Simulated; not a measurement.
BaTiO3:

```
Ba Ti O
1.0
     2.82767    1.63255    2.31773
    -2.82767    1.63255    2.31773
     0.00000   -3.26511    2.31773
Ba Ti O
1 1 3
Direct
  0.03347 0.98847 0.00184
  0.50610 0.52748 0.53723
  0.48625 0.49715 0.97115
  0.47409 0.98642 0.47201
  0.97879 0.47918 0.49647
```

Base run:

```yaml
Program: an electronic-structure code
Functional: LDA
Potentials_or_basis: built-in PAW
Cutoff: 420 eV
Density_cutoff: 1680 eV
k_mesh: 7 × 7 × 7
Occupations: fermi-dirac, width 0.05 eV
Spin: spin-orbit coupling, no magnetisation
```

Its results: band gap on the k mesh 2.69 eV, indirect (least direct gap 3.21 eV); pressure -1.7 GPa; largest force 1.991 eV/Å.

Q: The run is repeated on the same cell with these changes: spin from spin-orbit coupling, no magnetisation to no spin polarisation; potential files from those of the base run to others of the same set; hubbard terms from none to Ti d U = 5 eV; hubbard projectors from none to ortho-atomic (the default). What comes out?

A: Band gap on the k mesh 3.19 eV, indirect (least direct gap 3.72 eV); pressure 0.3 GPa; largest force 2.515 eV/Å.

Several settings changed at once, so the effect can't be laid on one alone.

Caveats: the k mesh misses the band edges, so the gap on the mesh is wider than the one along the path; the PAW data sets come from PBE, with cores solved anew for the run's functional, which leaves a small shift of forces and pressure; forces of over 1 eV/Å show positions far from the minimum, so gaps and moduli don't describe the material at rest; spin-orbit coupling is left out, which moves the levels of the heavy elements (some runs).

Not every run made on this cell is shown here.

Wall-clock times with 5 atoms in the input: LDA+U band structure, 45 s on 2 threads of Arm Neoverse V2; LDA band structure with spin-orbit coupling, 3.4 min on 2 threads of Arm Neoverse V1. Launch command: `dft run input.yaml --threads 2 --pin off --max-ram 5632MiB --backend cpu --events-out ev --progress --plain --runs-dir out`. This isn't a like-for-like benchmark. The hosts were shared, so the times are rough. The program was a development build.
